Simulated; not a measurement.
# Pt: two normal modes frozen in, part 3 of 3

Aim: map the energy of Pt (P6_3/mmc, No. 194; 4 atoms in the cell) over two coordinates, and find its wells, ridges and stiffness.

DFT PBE, scalar-relativistic, plane waves, PAW. Earlier steps stand in the parts before.

### Step 14. Point (0.000 Å, −0.125 Å)

Contents of input.yaml:

```yaml
crystal:
  lattice:
    - [2.7585277425, 0.0, 0.0]
    - [-1.3792638713, 2.3889551021, 0.0]
    - [0.0, 0.0, 9.5613355052]
  atoms:
    - { symbol: Pt, position: [0.6405673901, 0.2811347801, 0.375] }
    - { symbol: Pt, position: [0.6405673901, 0.2811347801, 0.875] }
    - { symbol: Pt, position: [0.3594326099, 0.7188652199, 0.125] }
    - { symbol: Pt, position: [0.3594326099, 0.7188652199, 0.625] }
basis:
  ecutwfc: 420
kpoints:
  mp_grid: { grid: [18, 18, 6] }
hamiltonian:
  xc: pbe
  pseudopotentials: { kind: paw, paw: { folder: soft_1 } }
scf:
  occupations: { method: gaussian, width: 0.15 }
output:
  forces: true
  stress: true
  eigenvalues: true
```

Run with:

```
$ dft run input.yaml --threads 4 --pin off --max-ram 8192MiB --backend cpu --events-out ev --progress --plain --runs-dir out
```

Output (excerpt; [...] marks lines left out):

```text
Warning: RAYON_NUM_THREADS=4 ignored (pool sized by the plan → 4); use --threads N
[...]
Pseudopotentials: kind: paw
Pseudopotential: Pt, paw, valence charge 18, recommended cutoff 420 eV (normal), <dir>
Functional definition: PBE
[...]
Crystal: 4 atoms, lattice volume = 63.009 Å³
Basis set: ecut = 420 eV, 1201 PW (Γ), exchange–correlation on 40×40×128 points (8 copies of the dense FFT grid, shifted against one another)
[...]
--- Forces (eV/Å), atoms counted from 1 ---
  atom   1  Pt    -0.00000000     0.13387223     0.00000000
  atom   2  Pt    -0.00000000     0.13387223     0.00000000
  atom   3  Pt     0.00000000    -0.13387223    -0.00000000
  atom   4  Pt     0.00000000    -0.13387223    -0.00000000
[...]
--- Stress (GPa, compression-positive) ---
       -1.074989      -0.000000       0.000000
       -0.000000       1.443666       0.000000
        0.000000       0.000000       2.210911
  P = ⅓ Tr σ = 0.8599 GPa (8.599 kbar)
--- Band table (eV; the first three rows and the last of 364) ---
[...]
```

Run time: 19 s. Hardware: 4 threads of Arm Neoverse N1, shared host; peak memory 0.86 GiB.

Energy on the map's scale: 19 meV.

### Step 15. The map

28 points were computed, 21 more follow by symmetry. Energies in meV, from the relaxed high-symmetry cell:

```csv
"amplitude of mode 2 (22i cm⁻¹), largest displacement (Å) ↓, amplitude of mode 1 (22i cm⁻¹), largest displacement (Å) →",−0.187,−0.125,−0.062,0.000,0.062,0.125,0.187
0.187,149,37,−43,−74,−43,37,149
0.125,122,43,−11,−32,−11,43,122
0.062,71,28,2,−6,2,28,71
0.000,2,−6,−3,0,−3,−6,2
−0.062,−66,−40,−12,1,−12,−40,−66
−0.125,−100,−46,1,19,1,−46,−100
−0.187,−80,−7,51,72,51,−7,−80
```

Geometry at the lowest point:

```xyz
4
Lattice="2.759 0.000 0.000 -1.379 2.389 0.000 0.000 0.000 9.561" Properties=species:S:1:pos:R:3 pbc="T T T"
Pt    1.192    0.672    3.586
Pt    1.192    0.672    8.366
Pt    0.187    1.717    1.195
Pt    0.187    1.717    5.976
```

On the same grid, pressure (GPa):

```tsv
amplitude of mode 2 (22i cm⁻¹), largest displacement (Å) ↓, amplitude of mode 1 (22i cm⁻¹), largest displacement (Å) →	−0.187	−0.125	−0.062	0.000	0.062	0.125	0.187
0.187	3.86	2.09	0.94	0.54	0.94	2.09	3.86
0.125	3.05	1.61	0.68	0.36	0.68	1.61	3.05
0.062	2.15	1.08	0.42	0.19	0.42	1.08	2.15
0.000	1.30	0.61	0.23	0.10	0.23	0.61	1.30
−0.062	0.71	0.41	0.28	0.27	0.28	0.41	0.71
−0.125	0.64	0.70	0.80	0.86	0.80	0.70	0.64
−0.187	1.22	1.61	1.93	2.04	1.93	1.61	1.22
```

### Step 16. Relaxing from the lowest point

Contents of input.yaml:

```yaml
crystal:
  lattice:
    - [2.7585277425, 0.0, 0.0]
    - [-1.3792638713, 2.3889551021, 0.0]
    - [0.0, 0.0, 9.5613355052]
  atoms:
    - { symbol: Pt, position: [0.572777606, 0.2811347801, 0.375] }
    - { symbol: Pt, position: [0.572777606, 0.2811347801, 0.875] }
    - { symbol: Pt, position: [0.427222394, 0.7188652199, 0.125] }
    - { symbol: Pt, position: [0.427222394, 0.7188652199, 0.625] }
basis:
  ecutwfc: 420
kpoints:
  mp_grid: { grid: [18, 18, 6] }
hamiltonian:
  xc: pbe
  pseudopotentials: { kind: paw, paw: { folder: soft_1 } }
scf:
  occupations: { method: gaussian, width: 0.15 }
output:
  forces: true
  stress: true
  eigenvalues: true
relax:
  adjacent_minimum: "off"
  f_tol: 0.01
  max_steps: 50
```

Run with:

```
$ dft run input.yaml --threads 4 --pin off --max-ram 8192MiB --backend cpu --events-out ev --progress --plain --runs-dir out
```

Output (excerpt; [...] marks lines left out):

```text
Warning: output.stress: scf.convergence.dr2_threshold = 1e-7 eV (the SCF's general default) is looser than the 4e-10 eV advised for a printed stress (1e-10 eV for each atom of the cell: 4). What an SCF threshold leaves in a stress goes as its square root, and in the free energy as the [...]
Warning: RAYON_NUM_THREADS=4 ignored (pool sized by the plan → 4); use --threads N
[...]
Pseudopotentials: kind: paw
Pseudopotential: Pt, paw, valence charge 18, recommended cutoff 420 eV (normal), <dir>
Functional definition: PBE
[...]
Crystal: 4 atoms, lattice volume = 63.009 Å³
[...]
        1.389735      -0.606372       0.000000
       -0.000000       0.000000       1.823945
  P = ⅓ Tr σ = 0.7387 GPa (7.387 kbar)
--- Band table (eV; the first three rows and the last of 656) ---
[...]
--- Relaxed structure (4 steps of the walk, 4 accepted, 0 SCFs on fresh bases) ---
  F+E_penalty+E_count = -50098.82326312 eV   max|allowed force component| = 4.326e-3 eV/Å
  atoms:
    - { symbol: Pt, position: [0.5014684543838721, 0.2507489085663831, 0.375] }
    - { symbol: Pt, position: [0.5014684543838721, 0.2507489085663831, 0.8749999999999999] }
    - { symbol: Pt, position: [0.498531545616128, 0.7492510914336169, 0.125] }
    - { symbol: Pt, position: [0.498531545616128, 0.7492510914336169, 0.625] }
```

It took 2.2 min on 4 threads of Arm Neoverse N1, shared host; peak memory 1.3 GiB.

The steps of the relaxation:

| step | E - E(step 1) (eV/cell) | largest force component (eV/Å) |
| --- | --- | --- |
| 1 | 0.0000 | 0.1958 |
| 2 | -0.0695 | 0.0651 |
| 3 | -0.0800 | 0.0044 |
| 4 | -0.0800 | 0.0043 |

Step 1 is the start.

### Step 17. Results

What follows sums up all 3 parts.

```
                                                                                                           quantity                                                                                value
                                                                                                       relaxed cell           a = 2.759 Å, b = 2.759 Å, c = 4.781 Å, α = 90.00°, β = 90.00°, γ = 120.00°
                                                                                               space group (0.01 Å)                                                                   P6_3/mmc (No. 194)
                                                                                                             volume                                                                        15.75 Å³/atom
                                                                                                       lowest point                                                       (−0.187 Å, −0.125 Å), −100 meV
                                                                                             highest computed point                                        (−0.187 Å, 0.187 Å), 249 meV above the lowest
                                                                                                              modes                                                              12 from 22i to 167 cm⁻¹
                                                                                                     pressure (GPa)  0.10 at (0.000 Å, 0.000 Å) to 3.86 at (−0.187 Å, 0.187 Å); 0.64 at the lowest point
                                                                                                time for all points                                                     16 min on 4 threads, shared host
step 4, run with dispersion d3bjatm, scf.algorithm density_mixing, chi_scale 0.0, ecutwfc left out (against step 3)                              -644.1 meV/atom; the pressure goes from 0.0 to -5.8 GPa
```

In words: Relaxation left the volume within 0.5 % of the start. 6 modes are unstable at this geometry, the strongest at 22i cm⁻¹. The lowest computed point is at (−0.187 Å, −0.125 Å), −100 meV from the relaxed high-symmetry cell. It lies at the edge of the scanned range, so the true minimum may lie outside. Relaxing all atoms from the lowest point lowers the energy by a further 80 meV. The highest computed point, (−0.187 Å, 0.187 Å), lies 249 meV above the lowest. The reference is no minimum along the unstable mode, and wells on the map were not tested along the other modes. The runs treat Pt without spin-orbit coupling.
